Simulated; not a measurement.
TiNbB2: equation of state with PBEsol

The system is TiNbB2.

```
Nb Ti B
1.0
     3.10046    0.00000    0.00000
     0.00000    1.64839    4.33210
     0.00000   -1.64839    4.33210
Nb Ti B
1 1 2
Direct
  0.50000 0.85360 0.85360
  0.00000 0.14451 0.14451
  0.00000 0.44347 0.44347
  0.50000 0.55841 0.55841
```

The cell comes from a database or a generator and needn't be the stable form of this composition.

```yaml
Program: an electronic-structure code
Task: equation of state
Functional: PBEsol
Potentials_or_basis: all-electron LAPW, scalar-relativistic
Basis_error_allowed: 0.001 eV/atom
k_mesh: 9 × 9 × 9
Occupations: fermi-dirac, width 0.05 eV
Spin: no spin polarisation
```

```yaml
Equilibrium_volume: 10.80 Å³/atom
Bulk_modulus_at_fixed_shape_and_positions: 252 GPa
Pressure_derivative_of_the_bulk_modulus: 4.0
```

Energy against volume, from the lowest point:
| volume (Å³/atom) | energy (meV/atom) |
| --- | --- |
| 10.406 | 11.76 |
| 10.627 | 2.01 |
| 10.849 | 0.00 |
| 11.070 | 4.97 |
| 11.292 | 16.26 |
| 11.513 | 33.24 |
| 11.734 | 55.37 |

All runs of the series together: 4.3 min on 2 threads of AMD EPYC 7R13 Processor (Zen 3), on a shared host.

Caveat: the cell was scaled at fixed shape and fractional positions, which overstates the stiffness of a crystal with free parameters, most of all of layers and chains.
